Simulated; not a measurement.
**HfRh3: a listed cell, distorted in several ways**

Aim: see how energy, forces, stress and gap of HfRh3 answer to moves of single atoms, distortions along a subgroup's directions, distortions that keep the symmetry. Nothing is relaxed unless a step says so.

Computed with an electronic-structure code (DFT PBEsol, scalar-relativistic, plane waves, PAW, unless a step's input says otherwise).

## Step 1: The starting structure

Symmetry: Pm-3m, No. 221, cubic system. The conventional cell has a = 3.911 Å, b = 3.911 Å, c = 3.911 Å, α = 90.00°, β = 90.00°, γ = 90.00°. Hf (site symmetry m-3m) is surrounded by 12 Rh at 2.77 Å. Rh (site symmetry 4/mmm) has 4 Hf at 2.77 Å and 8 Rh at 2.77 Å as nearest neighbours.

Coordinates:

```
Hf Rh
1.0
     3.91100    0.00000    0.00000
     0.00000    3.91100    0.00000
     0.00000    0.00000    3.91100
Hf Rh
1 3
Cartesian
  0.0000 0.0000 0.0000
  0.0000 1.9555 1.9555
  1.9555 0.0000 1.9555
  1.9555 1.9555 0.0000
```

The structure comes from the Crystallography Open Database.

## Step 2: A single atom displaced

What differs from the listed cell: atom 1 (Hf) moved by 0.09 Å.

Contents of input.yaml:

```yaml
crystal:
  lattice:
    - [3.911, 0.0, 0.0]
    - [0.0, 3.911, 0.0]
    - [0.0, 0.0, 3.911]
  atoms:
    - { symbol: Hf, position: [0.0230120174, 0.0, 0.0] }
    - { symbol: Rh, position: [0.0, 0.5, 0.5] }
    - { symbol: Rh, position: [0.5, 0.0, 0.5] }
    - { symbol: Rh, position: [0.5, 0.5, 0.0] }
basis:
  ecutwfc: 420
kpoints:
  mp_grid: { grid: [10, 10, 10] }
hamiltonian:
  xc: pbesol
scf:
  occupations: { method: gaussian, width: 0.1 }
output:
  forces: true
  stress: true
  eigenvalues: true
```

The program printed (excerpt; [...] marks lines left out):

```text
Warning: RAYON_NUM_THREADS=1 ignored (pool sized by the plan → 1); use --threads N
[...]
Pseudopotentials: kind: paw
Pseudopotential: Hf, paw, valence charge 26, recommended cutoff 420 eV (normal), Hf.paw
Pseudopotential: Rh, paw, valence charge 17, recommended cutoff 420 eV (normal), Rh.paw
Functional definition: PBEsol
[...]
Crystal: 4 atoms, lattice volume = 59.822 Å³
Basis set: ecut = 420 eV, 1189 PW (Γ), exchange–correlation on 54×54×54 points (8 copies of the dense FFT grid, shifted against one another)
Bands: 47, of which v1, the nominal top of the filled ones, is band 39 counted from 1 (38 counted from 0)
Symmetry: 8 space group operations
Space group: P4mm (ITA 99), of the structure as read, at distance tolerance 3.9e-5 Å
k-points: 126 of 1000 (time reversal used)
[...]
SCF iter   1: F=—  HF=-34617.186977 eV  |F-HF|=—  |Δ(HF+E_count)|=         —  Δρ=1.61e-2  dr2=1.73e-1  ethr=1.77e-3  ⟨swp⟩=5.3  Hψ=18186  notcnv=0  defer=2
[...]
SCF iter   8: F=-34617.160945 eV  HF=-34617.160945 eV  |F-HF|=2.20e-9  |Δ(HF+E_count)|=   6.87e-8  Δρ=2.42e-6  dr2=3.69e-9  ethr=1.30e-10  ⟨swp⟩=8.1  Hψ=22123  notcnv=0
[...]
SCF converged after 8 iterations
Free energy (F): -34617.160945 eV
[...]
E sigma→0 (E₀):  -34617.153447 eV
Entropy (-TS):   -0.014995 eV (-3.749 meV/atom)
Fermi energy:    22.370271 eV
[...]
--- Forces (eV/Å), atoms counted from 1 ---
  atom   1  Hf    -0.79527832     0.00000000     0.00000000
  atom   2  Rh     0.01535377     0.00000000     0.00000000
  atom   3  Rh     0.38995352    -0.00000000     0.00000000
  atom   4  Rh     0.38995352     0.00000000     0.00000000
[...]
--- Stress (GPa, compression-positive) ---
       -2.548711      -0.000000       0.000000
       -0.000000      -2.634326       0.000000
        0.000000       0.000000      -2.634326
  P = ⅓ Tr σ = -2.6058 GPa (-26.058 kbar)
--- Band table (eV; the first three rows and the last of 126) ---
[...]
```

It took 15 s on 1 thread of an x86-64 CPU, shared host; peak memory 0.55 GiB.

Sizes of the forces (eV/Å): Hf1 0.80, Rh2 0.02, Rh3 0.39, Rh4 0.39.

## Step 3: A distortion of lower symmetry

What differs from the listed cell: strain xx, yy, zz, yz, xz, xy = -5.4, +3.6, +3.6, +0.0, +0.0, +0.0 %.

Edit input.yaml of step 2 so:

```diff
@@ -2,7 +2,7 @@
   lattice:
-    - [3.911, 0.0, 0.0]
-    - [0.0, 3.911, 0.0]
-    - [0.0, 0.0, 3.911]
+    - [3.69996244, 0.0, 0.0]
+    - [0.0, 4.05195244, 0.0]
+    - [0.0, 0.0, 4.05195244]
   atoms:
-    - { symbol: Hf, position: [0.0230120174, 0.0, 0.0] }
+    - { symbol: Hf, position: [0.0, 0.0, 0.0] }
     - { symbol: Rh, position: [0.0, 0.5, 0.5] }
```

The program printed (excerpt; [...] marks lines left out):

```text
Warning: RAYON_NUM_THREADS=1 ignored (pool sized by the plan → 1); use --threads N
[...]
[... 4 set-up lines as earlier in the session ...]
[...]
Crystal: 4 atoms, lattice volume = 60.747 Å³
Basis set: ecut = 420 eV, 1197 PW (Γ), exchange–correlation on 50×60×60 points (8 copies of the dense FFT grid, shifted against one another)
Bands: 47, of which v1, the nominal top of the filled ones, is band 39 counted from 1 (38 counted from 0)
Symmetry: 16 space group operations
Space group: P4/mmm (ITA 123), of the structure as read, at distance tolerance 3.9e-5 Å
k-points: 126 of 1000
[...]
SCF iter   1: F=—  HF=-34617.039810 eV  |F-HF|=—  |Δ(HF+E_count)|=         —  Δρ=1.65e-2  dr2=1.96e-1  ethr=1.77e-3  ⟨swp⟩=5.2  Hψ=18056  notcnv=0  defer=2
[...]
SCF iter   7: F=-34617.010722 eV  HF=-34617.010722 eV  |F-HF|=1.13e-8  |Δ(HF+E_count)|=   1.37e-6  Δρ=9.30e-6  dr2=3.09e-8  ethr=1.30e-10  ⟨swp⟩=7.1  Hψ=28278  notcnv=0
[...]
SCF converged after 7 iterations
Free energy (F): -34617.010722 eV
[...]
E sigma→0 (E₀):  -34617.000557 eV
Entropy (-TS):   -0.020329 eV (-5.082 meV/atom)
Fermi energy:    22.009030 eV
[...]
--- Forces (eV/Å), atoms counted from 1 ---
  atom   1  Hf     0.00000000     0.00000000     0.00000000
  atom   2  Rh     0.00000000     0.00000000     0.00000000
  atom   3  Rh     0.00000000     0.00000000     0.00000000
  atom   4  Rh     0.00000000     0.00000000    -0.00000000
[...]
--- Stress (GPa, compression-positive) ---
        2.956471       0.000000      -0.000000
       -0.000000      -9.944051      -0.000000
       -0.000000      -0.000000      -9.944051
  P = ⅓ Tr σ = -5.6439 GPa (-56.439 kbar)
--- Band table (eV; the first three rows and the last of 126) ---
[...]
```

Run time: 8.6 s. Hardware: 1 thread of an x86-64 CPU, shared host; peak memory 0.55 GiB.

## Step 4: A single atom displaced

Against the listed cell: atom 1 (Hf) moved by 0.05 Å.

Edit input.yaml of step 3 so:

```diff
@@ -2,7 +2,7 @@
   lattice:
-    - [3.69996244, 0.0, 0.0]
-    - [0.0, 4.05195244, 0.0]
-    - [0.0, 0.0, 4.05195244]
+    - [3.911, 0.0, 0.0]
+    - [0.0, 3.911, 0.0]
+    - [0.0, 0.0, 3.911]
   atoms:
-    - { symbol: Hf, position: [0.0, 0.0, 0.0] }
+    - { symbol: Hf, position: [-0.0071362823, 0.0030605983, -0.0084914344] }
     - { symbol: Rh, position: [0.0, 0.5, 0.5] }
```

The program printed (excerpt; [...] marks lines left out):

```text
Warning: RAYON_NUM_THREADS=1 ignored (pool sized by the plan → 1); use --threads N
[...]
[... 4 set-up lines as earlier in the session ...]
[...]
Crystal: 4 atoms, lattice volume = 59.822 Å³
Basis set: ecut = 420 eV, 1189 PW (Γ), exchange–correlation on 54×54×54 points (8 copies of the dense FFT grid, shifted against one another)
Bands: 47, of which v1, the nominal top of the filled ones, is band 39 counted from 1 (38 counted from 0)
Symmetry: 1 space group operations
Space group: P1 (ITA 1), of the structure as read, at distance tolerance 3.9e-5 Å
k-points: 504 of 1000 (time reversal used)
[...]
SCF iter   1: F=—  HF=-34617.213952 eV  |F-HF|=—  |Δ(HF+E_count)|=         —  Δρ=1.61e-2  dr2=1.75e-1  ethr=1.77e-3  ⟨swp⟩=5.3  Hψ=73189  notcnv=0  defer=6
[...]
SCF iter   8: F=-34617.187724 eV  HF=-34617.187724 eV  |F-HF|=2.05e-9  |Δ(HF+E_count)|=   6.66e-8  Δρ=2.40e-6  dr2=3.68e-9  ethr=1.30e-10  ⟨swp⟩=8.0  Hψ=87850  notcnv=0
[...]
SCF converged after 8 iterations
Free energy (F): -34617.187724 eV
[...]
E sigma→0 (E₀):  -34617.180189 eV
Entropy (-TS):   -0.015071 eV (-3.768 meV/atom)
Fermi energy:    22.367465 eV
[...]
--- Forces (eV/Å), atoms counted from 1 ---
  atom   1  Hf     0.24573981    -0.10542945     0.29235267
  atom   2  Rh    -0.00499297     0.05171392    -0.14289723
  atom   3  Rh    -0.12072209     0.00210104    -0.14345113
  atom   4  Rh    -0.12001955     0.05161228    -0.00599803
[...]
--- Stress (GPa, compression-positive) ---
       -2.929886      -0.021428       0.059635
       -0.021428      -2.936685      -0.025524
        0.059635      -0.025524      -2.926458
  P = ⅓ Tr σ = -2.9310 GPa (-29.310 kbar)
--- Band table (eV; the first three rows and the last of 504) ---
[...]
```

It took 56 s on 1 thread of an x86-64 CPU, shared host; peak memory 1.2 GiB.

## Step 5: A single atom displaced

What differs from the listed cell: atom 3 (Rh) moved by 0.22 Å.

Edit input.yaml of step 4 so:

```diff
@@ -6,5 +6,5 @@
   atoms:
-    - { symbol: Hf, position: [-0.0071362823, 0.0030605983, -0.0084914344] }
+    - { symbol: Hf, position: [0.0, 0.0, 0.0] }
     - { symbol: Rh, position: [0.0, 0.5, 0.5] }
-    - { symbol: Rh, position: [0.5, 0.0, 0.5] }
+    - { symbol: Rh, position: [0.5088647405, 0.0417259013, 0.5386013807] }
     - { symbol: Rh, position: [0.5, 0.5, 0.0] }
```

The program printed (excerpt; [...] marks lines left out):

```text
Warning: RAYON_NUM_THREADS=1 ignored (pool sized by the plan → 1); use --threads N
[...]
[... 4 set-up lines as earlier in the session ...]
[...]
Crystal: 4 atoms, lattice volume = 59.822 Å³
Basis set: ecut = 420 eV, 1189 PW (Γ), exchange–correlation on 54×54×54 points (8 copies of the dense FFT grid, shifted against one another)
Bands: 47, of which v1, the nominal top of the filled ones, is band 39 counted from 1 (38 counted from 0)
[... 2 set-up lines as earlier in the session ...]
k-points: 504 of 1000 (time reversal used)
[...]
SCF iter   1: F=—  HF=-34616.976087 eV  |F-HF|=—  |Δ(HF+E_count)|=         —  Δρ=1.63e-2  dr2=1.93e-1  ethr=1.77e-3  ⟨swp⟩=5.3  Hψ=73622  notcnv=0  defer=4
[...]
SCF iter   7: F=-34616.947759 eV  HF=-34616.947759 eV  |F-HF|=1.03e-8  |Δ(HF+E_count)|=   2.17e-6  Δρ=1.03e-5  dr2=3.76e-8  ethr=1.30e-10  ⟨swp⟩=7.5  Hψ=116184  notcnv=0
[...]
SCF converged after 7 iterations
Free energy (F): -34616.947759 eV
[...]
E sigma→0 (E₀):  -34616.939805 eV
Entropy (-TS):   -0.015907 eV (-3.977 meV/atom)
Fermi energy:    22.419901 eV
[...]
--- Forces (eV/Å), atoms counted from 1 ---
  atom   1  Hf     0.17010210     0.00218919     0.67387195
  atom   2  Rh     0.18652911     0.73921505     0.22633477
  atom   3  Rh    -0.40475451    -1.57859601    -1.70528013
  atom   4  Rh     0.04812771     0.83718907     0.80511797
[...]
--- Stress (GPa, compression-positive) ---
       -0.040543       0.593946       0.429687
        0.593946      -0.427770       2.797862
        0.429688       2.797862      -0.205669
  P = ⅓ Tr σ = -0.2247 GPa (-2.247 kbar)
--- Band table (eV; the first three rows and the last of 504) ---
[...]
```

Run time: 56 s. Hardware: 1 thread of an x86-64 CPU, shared host; peak memory 1.2 GiB.

## Step 6: A distortion that keeps the symmetry

Against the listed cell: strain xx, yy, zz, yz, xz, xy = -3.4, -3.4, -3.4, +0.0, +0.0, +0.0 %.

Contents of input.yaml:

```yaml
crystal:
  lattice:
    - [3.7772438, 0.0, 0.0]
    - [0.0, 3.7772438, 0.0]
    - [0.0, 0.0, 3.7772438]
  atoms:
    - { symbol: Hf, position: [0.0, 0.0, 0.0] }
    - { symbol: Rh, position: [0.0, 0.5, 0.5] }
    - { symbol: Rh, position: [0.5, 0.0, 0.5] }
    - { symbol: Rh, position: [0.5, 0.5, 0.0] }
basis:
  ecutwfc: 420
kpoints:
  mp_grid: { grid: [12, 12, 12] }
hamiltonian:
  xc: pbesol
scf:
  occupations: { method: gaussian, width: 0.1 }
output:
  forces: true
  stress: true
  eigenvalues: true
```

The program printed (excerpt; [...] marks lines left out):

```text
Warning: RAYON_NUM_THREADS=1 ignored (pool sized by the plan → 1); use --threads N
[...]
[... 4 set-up lines as earlier in the session ...]
[...]
Crystal: 4 atoms, lattice volume = 53.892 Å³
Basis set: ecut = 420 eV, 1021 PW (Γ), exchange–correlation on 54×54×54 points (8 copies of the dense FFT grid, shifted against one another)
Bands: 47, of which v1, the nominal top of the filled ones, is band 39 counted from 1 (38 counted from 0)
Symmetry: 48 space group operations
Space group: Pm-3m (ITA 221), of the structure as read, at distance tolerance 3.8e-5 Å
k-points: 84 of 1728
[...]
SCF iter   1: F=—  HF=-34616.816816 eV  |F-HF|=—  |Δ(HF+E_count)|=         —  Δρ=1.76e-2  dr2=1.99e-1  ethr=1.77e-3  ⟨swp⟩=5.6  Hψ=12918  notcnv=0  defer=18
[...]
SCF iter   7: F=-34616.783240 eV  HF=-34616.783240 eV  |F-HF|=7.12e-9  |Δ(HF+E_count)|=   3.85e-7  Δρ=8.11e-6  dr2=3.01e-8  ethr=1.30e-10  ⟨swp⟩=8.4  Hψ=17050  notcnv=0
[...]
SCF converged after 7 iterations
Free energy (F): -34616.783240 eV
[...]
E sigma→0 (E₀):  -34616.775877 eV
Entropy (-TS):   -0.014726 eV (-3.682 meV/atom)
Fermi energy:    25.342512 eV
[...]
--- Forces (eV/Å), atoms counted from 1 ---
  atom   1  Hf     0.00000000    -0.00000000    -0.00000000
  atom   2  Rh     0.00000000    -0.00000000    -0.00000000
  atom   3  Rh     0.00000000    -0.00000000    -0.00000000
  atom   4  Rh     0.00000000     0.00000000    -0.00000000
[...]
--- Stress (GPa, compression-positive) ---
       28.011209       0.000000       0.000000
        0.000000      28.011209       0.000000
        0.000000       0.000000      28.011209
  P = ⅓ Tr σ = 28.0112 GPa (280.112 kbar)
--- Band table (eV; the first three rows and the last of 84) ---
[...]
```

Run time: 5.2 s. Hardware: 1 thread of an x86-64 CPU, shared host; peak memory 0.5 GiB.

## Step 7: Results

| step | case | energy (meV/atom) | pressure (GPa) | largest force (eV/Å) | gap on the mesh (eV) |
| --- | --- | --- | --- | --- | --- |
| 2 | a single atom displaced | +0.0 | -2.6 | 0.80 | 0.00 |
| 3 | a distortion of lower symmetry | +38.2 | -5.6 | 0.00 | 0.00 |
| 4 | a single atom displaced | -6.7 | -2.9 | 0.40 | 0.00 |
| 5 | a single atom displaced | +53.4 | -0.2 | 2.36 | 0.00 |
| 6 | a distortion that keeps the symmetry | +94.4* | 28.0 | 0.00 | 0.00 |

Energies are counted from step 2, with the smearing taken to zero; a star marks another k mesh, which blurs the difference by a few meV. A gap of 0.00 means a metal on the mesh.

Among the distorted cells of the listed formula and level the largest force, 2.36 eV/Å, acts on Rh3 in step 5. In these cells pressure follows the volume: 28.0 GPa in the smallest cell, -5.6 GPa in the largest. The distorted cells of the listed formula and level are metallic on the mesh. These runs have no spin-orbit coupling; with Hf it would split and shift bands.
